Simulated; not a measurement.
# NiSe2 (Pa-3): further runs on one cell, part 2 of 2

Aim: for NiSe2 (Pa-3) in the cell below, make these runs: band edges over the zone; levels beside the band edges.

DFT PBE+U (U_eff = 6.2 eV on Ni 3d), scalar-relativistic, plane waves, PAW.

### Step 3. Levels beside the edges

input.yaml reads:

```yaml
crystal:
  lattice:
    - [6.1855750585, 3.96161e-05, 7.21408e-05]
    - [4.21109e-05, 6.1675010399, 4.81686e-05]
    - [7.42385e-05, 4.77716e-05, 6.1703490218]
  atoms:
    - { symbol: Ni, position: [0.0, 0.0, 0.0], spin: 1.61 }
    - { symbol: Ni, position: [0.5, 0.0, 0.5], spin: 1.61 }
    - { symbol: Ni, position: [0.5, 0.5, 0.0], spin: -1.61 }
    - { symbol: Ni, position: [0.0, 0.5, 0.5], spin: -1.61 }
    - { symbol: Se, position: [0.3882786363, 0.3869064699, 0.3887267129] }
    - { symbol: Se, position: [0.1117254899, 0.613096005, 0.8887226587] }
    - { symbol: Se, position: [0.8882744826, 0.1130966709, 0.6112760863] }
    - { symbol: Se, position: [0.6117233901, 0.8869033268, 0.1112760207] }
    - { symbol: Se, position: [0.6117213637, 0.6130935301, 0.6112732871] }
    - { symbol: Se, position: [0.8882745101, 0.386903995, 0.1112773413] }
    - { symbol: Se, position: [0.1117255174, 0.8869033291, 0.3887239137] }
    - { symbol: Se, position: [0.3882766099, 0.1130966732, 0.8887239793] }
basis:
  ecutwfc: 420
  ecutrho_ratio: 4
kpoints:
  mp_grid: { grid: [4, 4, 4] }
hamiltonian:
  xc: pbe
  hubbard: { sites: [{ species: Ni, l: d, u_eff: 6.2 }] }
scf:
  occupations: { method: gaussian, width: 0.05 }
  lower_state_search: "off"
output:
  forces: true
  stress: true
  eigenvalues: true
  populations: true
  hubbard: { sites: [{ species: Ni, l: d }] }
  eigenstates:
    kpoints:
      - [0.0, 0.5, 0.0]
      - [0.019689297, 0.500000134, 2.36e-07]
      - [-0.019689297, 0.499999866, -2.36e-07]
      - [1.26e-07, 0.519631766, 1.52e-07]
      - [-1.26e-07, 0.480368234, -1.52e-07]
      - [2.3e-07, 0.500000153, 0.019640831]
      - [-2.3e-07, 0.499999847, -0.019640831]
      - [0.013922525, 0.513881849, 2.75e-07]
      - [-0.013922525, 0.486118151, -2.75e-07]
      - [0.013922598, 0.500000203, 0.013888332]
      - [-0.013922598, 0.499999797, -0.013888332]
      - [2.52e-07, 0.513881863, 0.013888272]
      - [-2.52e-07, 0.486118137, -0.013888272]
      - [0.011367826, 0.511334571, 0.011339863]
      - [-0.011367826, 0.488665429, -0.011339863]
      - [0.34375, -0.427083, 0.0]
      - [0.363439297, -0.427082866, 2.36e-07]
      - [0.324060703, -0.427083134, -2.36e-07]
      - [0.343750126, -0.407451234, 1.52e-07]
      - [0.343749874, -0.446714766, -1.52e-07]
      - [0.34375023, -0.427082847, 0.019640831]
      - [0.34374977, -0.427083153, -0.019640831]
      - [0.357672525, -0.413201151, 2.75e-07]
      - [0.329827475, -0.440964849, -2.75e-07]
      - [0.357672598, -0.427082797, 0.013888332]
      - [0.329827402, -0.427083203, -0.013888332]
      - [0.343750252, -0.413201137, 0.013888272]
      - [0.343749748, -0.440964863, -0.013888272]
      - [0.355117826, -0.415748429, 0.011339863]
      - [0.332382174, -0.438417571, -0.011339863]
    e_range: [-1.829193, 1.829193]
magnetization:
  spin_polarized: true
checkpoint:
  read: start.run
  write: ck
  compress: false
  write_wavefunctions: false
  write_every: 100000
```

The run starts from a saved state of the same cell, the folder start.run.

The run is started by

```bash
dft run input.yaml --threads 8 --pin off --max-ram 22528MiB --backend cpu --events-out ev --progress --plain --runs-dir out
```

The log of the run:

```text
Warning: 2 symmetry operations that the atoms keep within the bar at which the run's group was sought (crystal.symmetry.tolerance 1.0e-5, or twice it) were not taken beside the 2 unitary ones that the detection took (of a slab, those that keep its plane). If the more symmetric cell is meant, write the vectors of crystal.lattice to more decimals, or, with the positions in fractional coordinates, give it by lengths and angles (which lays the cell in the standard orientation, to which the deck's other Cartesian keys then refer), with the lengths that are meant to be equal typed equal, the angles likewise, and each angle that the symmetry fixes typed at its exact value (of a frozen-density pass: in the run whose state it reads). The detection then takes those 2 too, where the atoms keep them as a group. The lattice (crystal.lattice as typed, or as saved on a frozen-density pass laid at its state's geometry) misses each of them by more than the tolerance, the farthest off changing a squared length by the fraction 5.7e-5. The run does not impose them: its cell is that one, or, where this deck is also told that its lattice was moved onto its group, that cell laid onto the operations that were taken. If the cell is strained on purpose, what lies past the tolerance is rightly left out.
Warning: RAYON_NUM_THREADS=8 ignored (pool sized by the plan → 8); use --threads N
Ni: projections on atomic orbitals take those of the free atom [Ne] 3s2 3p6 3d8 4s2, of charge +0.00 (hamiltonian.pseudopotentials.projection_atoms); the dataset's partial waves leave at most 1.6e-6 of an orbital's norm unspanned inside its sphere
Se: projections on atomic orbitals take those of the free atom [Ar] 3d10 4s2 4p4, of charge +0.00 (hamiltonian.pseudopotentials.projection_atoms); the dataset's partial waves leave at most 2.3e-6 of an orbital's norm unspanned inside its sphere
Engine: dft, x86_64-unknown-linux-gnu
Pseudopotentials: kind: paw
Pseudopotential: Ni, paw, valence charge 18, recommended cutoff 420 eV (normal), Ni.paw
Pseudopotential: Se, paw, valence charge 16, recommended cutoff 420 eV (normal), Se.paw
Functional definition: PBE
  parameter kappa = 0.804
  parameter beta = 0.06672455060314922
  exchange = pbe_x(kappa = kappa, mu = beta*pi^2/3)
  correlation = pbe_c(beta = beta)
Crystal: 12 atoms, lattice volume = 235.396 Å³
Basis set: ecut = 420 eV, 4625 PW (Γ), exchange–correlation on 90×90×90 points (8 copies of the dense FFT grid, shifted against one another)
Bands: 124, of which v1, the nominal top of the filled ones, is band 100 counted from 1 (99 counted from 0)
Symmetry: 2 space group operations
Space group: P-1 (ITA 2), of the structure as read, at distance tolerance 6.2e-5 Å
Magnetic group: BNS 2.4 (UNI 4), of the structure as read, at distance tolerance 6.2e-5 Å
k-points: 36 of 64
Non-local potential: Ni, projectors of the file, l = 0: 3, l = 1: 2, l = 2: 3, l = 3: 1
Non-local potential: Se, projectors of the file, l = 0: 2, l = 1: 2, l = 2: 3, l = 3: 1
PAW form: soft (Blöchl's): semilocal exchange-correlation on the pseudo side does not see the compensation charge
PAW one-centre angular grid: Ni, 590 points (default); XC on 64 Gauss nodes
PAW one-centre angular grid: Se, 590 points (default); XC on 64 Gauss nodes
Initial density: read from a saved state, or passed on in memory by an earlier SCF of this step, an earlier step, the calling program or the single point that the run made first
Starting moments: Σ|m| = 6.44 μB on 4 of 12 sites; this step starts from the density that it was given
Initial wavefunctions: pseudopotential atomic-orbital guess
Functional: x = pbe(κ = 0.804, μ = 0.2195149727645171), c = pbe(β = 0.06672455060314922)
iter 1 solved again at ethr=9.58e-8 eV; its pass at ethr=3.10e-3 eV (dr2=1.92e-4 eV) is discarded
SCF iter   1: F=—  HF=-67105.837697 eV  |F-HF|=—  |Δ(HF+E_count)|=         —  Δρ=1.34e-7 (↑1.34e-7 ↓1.32e-7)  dr2=1.29e-10  dr2_m=4.25e-12  M=-0.000 μB ∫|m|=6.871 μB  β_m=0.30  ethr=9.58e-8  ⟨swp⟩=3.0  Hψ=56950  notcnv=0
eigensolver tolerance schedule: the retry pair's looser diagonalisation over-reported the residual by 1487735.69 of it (diagonalisation noise at an unbounded share of the residual, at the tolerance the schedule requests for it); recorded, not acted on — ethr = c·dr2/N_el stays at c = 1.0e-1
preconditioner: auto → Resta (q_TF=auto, 2.655 Å⁻¹)  ε∞=5.4  [insulator: Δε(μ)=0.420 eV  Ē_g=10.844 eV  σ=0.050 eV  W_gap=1.00  n_scr=80 (ndim 8)  ℏωp=22.7 eV  f_vac=0.010  D(μ)=0.00/eV (n_scr^D=0)  ε∞_Penn≈5.4]
spin=Collinear: Resta preconditioning applied to the charge; magnetization (m = ρ↑ − ρ↓) channel mixes plain (no charge-response kernel on spin).
SCF iter   2: F=—  HF=-67105.837631 eV  |F-HF|=—  |Δ(HF+E_count)|=   6.56e-5  Δρ=8.18e-8 (↑8.18e-8 ↓8.12e-8)  dr2=2.34e-11  dr2_m=4.63e-12  M=-0.000 μB ∫|m|=6.871 μB  β_m=0.28  ethr=1.00e-12  ⟨swp⟩=7.6  Hψ=37577  notcnv=0
SCF iter   3: F=-67105.837631 eV  HF=-67105.837631 eV  |F-HF|=1.46e-11  |Δ(HF+E_count)|=    0.00e0  Δρ=6.30e-8 (↑6.30e-8 ↓6.18e-8)  dr2=1.19e-11  dr2_m=3.29e-12  M=-0.000 μB ∫|m|=6.871 μB  ethr=1.00e-12  ⟨swp⟩=1.0  Hψ=18144  notcnv=0
SCF 1 converged in 3 iterations: F = -67105.837631 eV  dr2 = 1.19e-11
NSCF: frozen V_eff on 30 k-points
SCF converged after 3 iterations
Magnetization: -0.0000 μB (100.0000 up, 100.0000 down)
Absolute magnetization: 6.8652 μB (∫|ρ↑−ρ↓|, with the PAW one-centre terms)
Spin contamination: 3.7763 ħ² per cell (⟨S²⟩ above its minimum at these occupations)
Per-site moments (μB) at R_I (Å): [(1.4633032357559257, 1.0631886192673856), (1.463303229681711, 1.063184319461721), (-1.4633047619140904, 1.0631952968688814), (-1.4633023287601126, 1.06318504733903), (-0.03229504802042503, 0.9884658498760012), (-0.032295473736331896, 0.9884714129538246), (0.03229265030871864, 0.9884712785390015), (0.03229809923395134, 0.9884700581850502), (-0.0322950480204249, 0.9884658498760012), (-0.032295473736331876, 0.9884714129538246), (0.03229265030871928, 0.9884712785390015), (0.032298099233951355, 0.9884700581850502)]
Free energy (F): -67105.837631 eV
Harris-Foulkes:  -67105.837631 eV  (|F-HF|=1.46e-11)
Internal energy: -67105.837631 eV  (E = F + TS)
E sigma→0 (E₀):  -67105.837631 eV
Fermi energy:    11.268962 eV
--- Per-component energies (eV) ---
  E_band       = -4605.666218
  E_kinetic    = 2051.921193
  E_local      = -35273.550532  (includes V_loc(G=0)·N_el)
  E_nonlocal   = -2194.839994
  E_hartree    = 16243.657447
  E_xc         = -1162.406236
  E_vxc        = -1208.947914  (∫ρ·V_xc dr)
  E_hubbard    = 5.772203  (on-site DFT+U / exact-exchange correction)
  E_vhub       = -93.885678  (the Hubbard potential's part of the band-sum identity)
  E_paw        = -21825.049722  (= ΣΔE_a)
  E_vpaw       = -373.675059  (= ΣTr[D̂ρ^β])
  E_aug_tail   = -0.002881  (compensation charges beyond the density's cutoff)
  E_ewald      = -24951.339111
  E_smearing   = -0.000000  (= −TS)
  E_closure    = -0.000000  (closes the sum)
  Σ components = -67105.837631   (vs F -67105.837631, Δ=0.00e0)
--- Forces (eV/Å), atoms counted from 1 ---
  atom   1  Ni     0.00000000     0.00000000     0.00000000
  atom   2  Ni     0.00000000     0.00000000     0.00000000
  atom   3  Ni     0.00000000     0.00000000     0.00000000
  atom   4  Ni     0.00000000     0.00000000     0.00000000
  atom   5  Se     0.00009383    -0.00005795    -0.00001320
  atom   6  Se    -0.00031059    -0.00010587     0.00009872
  atom   7  Se     0.00022339    -0.00016379    -0.00011144
  atom   8  Se    -0.00021283     0.00002761    -0.00014725
  atom   9  Se    -0.00009383     0.00005795     0.00001320
  atom  10  Se     0.00031059     0.00010587    -0.00009872
  atom  11  Se    -0.00022339     0.00016379     0.00011144
  atom  12  Se     0.00021283    -0.00002761     0.00014725
  max |Σ_I F_I| component: 2.71e-20 eV/Å
--- Stress (GPa, compression-positive) ---
        0.003984      -0.000539      -0.000973
       -0.000539       0.004265      -0.000645
       -0.000973      -0.000645       0.001754
  P = ⅓ Tr σ = 0.0033 GPa (0.033 kbar)
--- Band table (eV; the first three rows and the last of 72) ---
  k-point 0 ↑: bands = ["-94.2106", "-94.2105", "-92.3791", "-92.3791", "-54.6641", "-54.6641", "-54.6085", "-54.6085", "-54.4873", "-54.4873", "-52.8293", "-52.8292", "-52.8087", "-52.8086", "-52.7604", "-52.7604", "-37.4901", "-37.4898", "-37.4845", "-37.4843", "-37.4174", "-37.4171", "-37.4119", "-37.4116", "-37.4051", "-37.4048", "-37.4042", "-37.4041", "-37.4005", "-37.4005", "-37.3874", "-37.3873", "-37.3832", "-37.3831", "-37.3825", "-37.3824", "-37.3788", "-37.3786", "-37.3657", "-37.3656", "-37.2214", "-37.2209", "-37.2206", "-37.2206", "-37.2189", "-37.2189", "-37.2183", "-37.2182", "-37.2121", "-37.2119", "-37.2115", "-37.2110", "-37.2099", "-37.2098", "-37.2089", "-37.2088", "-4.6903", "-3.5497", "-3.4826", "-3.4449", "-1.4157", "-1.4019", "-1.3647", "-0.7171", "3.5456", "3.6205", "3.7033", "3.7245", "4.4609", "4.4730", "4.5278", "4.7798", "4.7960", "4.8790", "5.1587", "5.4164", "5.4713", "5.6222", "5.6327", "5.7188", "5.7961", "5.7989", "5.8271", "6.1908", "6.2336", "6.3105", "6.4059", "6.5542", "6.5869", "6.9840", "7.0088", "7.0621", "8.2796", "8.3228", "8.3433", "8.9345", "9.0795", "9.7079", "10.0123", "10.8627", "11.7061", "12.0007", "12.1808", "12.5722", "12.9140", "13.1371", "13.1688", "13.1738", "14.1849", "16.4378", "16.5006", "16.5111", "16.8401", "16.9608", "17.0071", "18.0761", "18.1279", "18.1800", "18.2053", "18.2327", "18.3372", "18.3380", "18.4867", "18.5635"]
  k-point 1 ↑: bands = ["-94.2105", "-94.2105", "-92.3791", "-92.3791", "-54.6641", "-54.6641", "-54.6085", "-54.6085", "-54.4873", "-54.4873", "-52.8293", "-52.8292", "-52.8087", "-52.8086", "-52.7604", "-52.7604", "-37.4900", "-37.4898", "-37.4845", "-37.4843", "-37.4174", "-37.4171", "-37.4119", "-37.4117", "-37.4050", "-37.4048", "-37.4042", "-37.4041", "-37.4005", "-37.4005", "-37.3874", "-37.3873", "-37.3832", "-37.3831", "-37.3825", "-37.3824", "-37.3787", "-37.3786", "-37.3657", "-37.3656", "-37.2213", "-37.2209", "-37.2206", "-37.2205", "-37.2189", "-37.2189", "-37.2184", "-37.2183", "-37.2120", "-37.2119", "-37.2114", "-37.2111", "-37.2099", "-37.2098", "-37.2089", "-37.2088", "-4.5467", "-3.7189", "-3.4689", "-3.4637", "-1.3976", "-1.3843", "-1.3065", "-0.8673", "3.6102", "3.6454", "3.7369", "3.7909", "4.3775", "4.4316", "4.4894", "4.7705", "4.7754", "4.7932", "5.0600", "5.2335", "5.2849", "5.3990", "5.5159", "5.6100", "5.6330", "5.7054", "5.8218", "5.9514", "6.3841", "6.4467", "6.7538", "6.8582", "7.1219", "7.2546", "7.3726", "7.7152", "7.8558", "8.4667", "8.4951", "9.0015", "9.2379", "9.6870", "10.0925", "10.3545", "11.8781", "11.9762", "12.1658", "12.2155", "12.6231", "12.8095", "12.9227", "12.9887", "14.8116", "15.6297", "15.7652", "16.5191", "16.7249", "16.8435", "16.8607", "17.4570", "17.6770", "17.9498", "18.2102", "18.5746", "18.7044", "18.7103", "18.9633", "19.2917"]
  k-point 2 ↑: bands = ["-94.2105", "-94.2105", "-92.3791", "-92.3791", "-54.6641", "-54.6641", "-54.6085", "-54.6085", "-54.4873", "-54.4873", "-52.8293", "-52.8292", "-52.8086", "-52.8086", "-52.7604", "-52.7604", "-37.4899", "-37.4899", "-37.4845", "-37.4844", "-37.4173", "-37.4173", "-37.4118", "-37.4117", "-37.4049", "-37.4049", "-37.4042", "-37.4041", "-37.4005", "-37.4005", "-37.3874", "-37.3873", "-37.3831", "-37.3831", "-37.3824", "-37.3824", "-37.3787", "-37.3787", "-37.3657", "-37.3656", "-37.2211", "-37.2211", "-37.2205", "-37.2205", "-37.2189", "-37.2189", "-37.2184", "-37.2184", "-37.2120", "-37.2119", "-37.2113", "-37.2112", "-37.2099", "-37.2098", "-37.2089", "-37.2089", "-4.1653", "-4.1652", "-3.4462", "-3.4462", "-1.3693", "-1.3693", "-1.1373", "-1.1373", "3.6620", "3.6621", "3.7725", "3.7725", "4.4392", "4.4393", "4.5201", "4.5201", "4.7611", "4.7611", "5.0140", "5.0141", "5.1827", "5.1827", "5.5159", "5.5159", "5.6305", "5.6305", "5.8796", "5.8796", "6.4759", "6.4759", "7.0389", "7.0389", "7.4888", "7.4888", "8.0609", "8.0609", "8.1112", "8.1113", "8.8004", "8.8004", "9.4677", "9.4677", "9.9956", "9.9957", "12.0097", "12.0097", "12.1795", "12.1796", "12.4183", "12.4183", "12.7224", "12.7225", "15.0497", "15.0497", "15.7456", "15.7457", "16.0961", "16.0963", "17.5523", "17.5524", "18.1782", "18.1782", "18.2220", "18.2222", "19.1259", "19.1260", "19.5557", "19.5558"]
  k-point 35 ↓: bands = ["-94.2106", "-94.2105", "-92.3791", "-92.3791", "-54.6641", "-54.6641", "-54.6085", "-54.6085", "-54.4873", "-54.4873", "-52.8293", "-52.8292", "-52.8086", "-52.8086", "-52.7604", "-52.7604", "-37.4899", "-37.4898", "-37.4843", "-37.4843", "-37.4174", "-37.4173", "-37.4118", "-37.4118", "-37.4050", "-37.4049", "-37.4043", "-37.4042", "-37.4006", "-37.4005", "-37.3874", "-37.3874", "-37.3832", "-37.3831", "-37.3824", "-37.3823", "-37.3787", "-37.3786", "-37.3656", "-37.3656", "-37.2211", "-37.2210", "-37.2205", "-37.2204", "-37.2191", "-37.2190", "-37.2185", "-37.2185", "-37.2119", "-37.2118", "-37.2111", "-37.2110", "-37.2099", "-37.2099", "-37.2090", "-37.2090", "-3.7343", "-3.7342", "-3.6892", "-3.6891", "-1.5800", "-1.5798", "-1.4623", "-1.4623", "3.5331", "3.5331", "3.6199", "3.6199", "4.5968", "4.5968", "4.7319", "4.7319", "4.8125", "4.8125", "5.2841", "5.2842", "5.4960", "5.4961", "5.6420", "5.6420", "6.0490", "6.0490", "6.0722", "6.0722", "6.1028", "6.1029", "6.4438", "6.4439", "8.2882", "8.2882", "8.6258", "8.6259", "8.6663", "8.6664", "8.8105", "8.8105", "8.8588", "8.8588", "9.1203", "9.1204", "11.5535", "11.5536", "12.0133", "12.0134", "12.6313", "12.6314", "12.7175", "12.7175", "15.0935", "15.0936", "15.2722", "15.2724", "16.2005", "16.2007", "16.2226", "16.2228", "17.9631", "17.9633", "18.0276", "18.0278", "18.4347", "18.4348", "18.4679", "18.4680"]
Occupation matrices written to <dir>
--- Löwdin populations: 12 sites ---
  site symbol       q [e]    m [muB]
     0     Ni     17.1540     1.4209
     1     Ni     17.1540     1.4210
     2     Ni     17.1540    -1.4210
     3     Ni     17.1540    -1.4209
     4     Se     16.3167    -0.0648
     5     Se     16.3167    -0.0648
     6     Se     16.3167     0.0648
     7     Se     16.3167     0.0648
     8     Se     16.3167    -0.0648
     9     Se     16.3167    -0.0648
    10     Se     16.3167     0.0648
    11     Se     16.3167     0.0648
  spilling = 0.004250 (of n_electrons = 200.000000)
--- Occupation matrices: 4 shells (run DFT+U table (all-electron-ortho-atomic); ε = 3.04e-4) ---
  Ni0 d_3D: site group Ci (-1)
  Ni0 d_3D up     Tr n = 4.9682  λ = 0.992 0.992 0.994 0.994 0.996  [2× yz 0.32 (T2g 0.83) Ag(1.00) | z2 0.34 (Eg 0.77) Ag(1.00) | xz 0.57 (T2g 0.63) Ag(1.00) | z2 0.38 (Eg 0.52) Ag(1.00)]
  Ni0 d_3D dn     Tr n = 3.5342  λ = 0.256 0.309 0.989 0.989 0.992  [z2 0.41 (Eg 1.00) Ag(1.00) | x2-y2 0.44 (Eg 0.99) Ag(1.00) | 2× xz 0.29 (T2g 1.00) Ag(1.00) | xy 0.43 (T2g 1.00) Ag(1.00)]
  Ni1 d_3D: site group Ci (-1)
  Ni1 d_3D up     Tr n = 4.9682  λ = 0.992 0.992 0.994 0.994 0.996  [2× yz 0.32 (T2g 0.83) Ag(1.00) | z2 0.34 (Eg 0.77) Ag(1.00) | xz 0.57 (T2g 0.63) Ag(1.00) | z2 0.38 (Eg 0.52) Ag(1.00)]
  Ni1 d_3D dn     Tr n = 3.5342  λ = 0.256 0.309 0.989 0.989 0.992  [z2 0.41 (Eg 1.00) Ag(1.00) | x2-y2 0.44 (Eg 0.99) Ag(1.00) | 2× xz 0.29 (T2g 1.00) Ag(1.00) | xy 0.43 (T2g 1.00) Ag(1.00)]
  Ni2 d_3D: site group Ci (-1)
  Ni2 d_3D up     Tr n = 3.5342  λ = 0.256 0.309 0.989 0.989 0.992  [z2 0.41 (Eg 1.00) Ag(1.00) | x2-y2 0.44 (Eg 0.99) Ag(1.00) | 2× xz 0.29 (T2g 1.00) Ag(1.00) | xy 0.43 (T2g 1.00) Ag(1.00)]
  Ni2 d_3D dn     Tr n = 4.9682  λ = 0.992 0.992 0.994 0.994 0.996  [2× yz 0.32 (T2g 0.83) Ag(1.00) | z2 0.34 (Eg 0.77) Ag(1.00) | xz 0.57 (T2g 0.63) Ag(1.00) | z2 0.38 (Eg 0.52) Ag(1.00)]
  Ni3 d_3D: site group Ci (-1)
  Ni3 d_3D up     Tr n = 3.5342  λ = 0.256 0.309 0.989 0.989 0.992  [z2 0.41 (Eg 1.00) Ag(1.00) | x2-y2 0.44 (Eg 0.99) Ag(1.00) | 2× xz 0.29 (T2g 1.00) Ag(1.00) | xy 0.43 (T2g 1.00) Ag(1.00)]
  Ni3 d_3D dn     Tr n = 4.9682  λ = 0.992 0.992 0.994 0.994 0.996  [2× yz 0.32 (T2g 0.83) Ag(1.00) | z2 0.34 (Eg 0.77) Ag(1.00) | xz 0.57 (T2g 0.63) Ag(1.00) | z2 0.38 (Eg 0.52) Ag(1.00)]
  Tr n, λ and their labels are of the run-group-symmetrised matrices; stabiliser: 2 of 4 elements of G0×{1,Θ} (closed), max defect 1.3e-15 at τ = 6.4e-5
```

Run time: 40 s. Hardware: 8 threads of Intel Xeon at 2.70GHz, shared host; peak memory 3.1 GiB.

In short: volume 19.616 Å³/atom, pressure 0.00 GPa, gap on the mesh 0.42 eV, moments in the atoms' spheres Ni 1.46, -1.46 μB.

### Step 4. Outcome

The summary covers parts 1 to 2.

| quantity | value |
| --- | --- |
| electron masses along seven directions | 0.47 to 3.67 mₑ |
| hole masses along seven directions | 0.17 to 2.02 mₑ |

What this shows: Open d and f shells can converge to several self-consistent states; these numbers belong to the ones reached here.
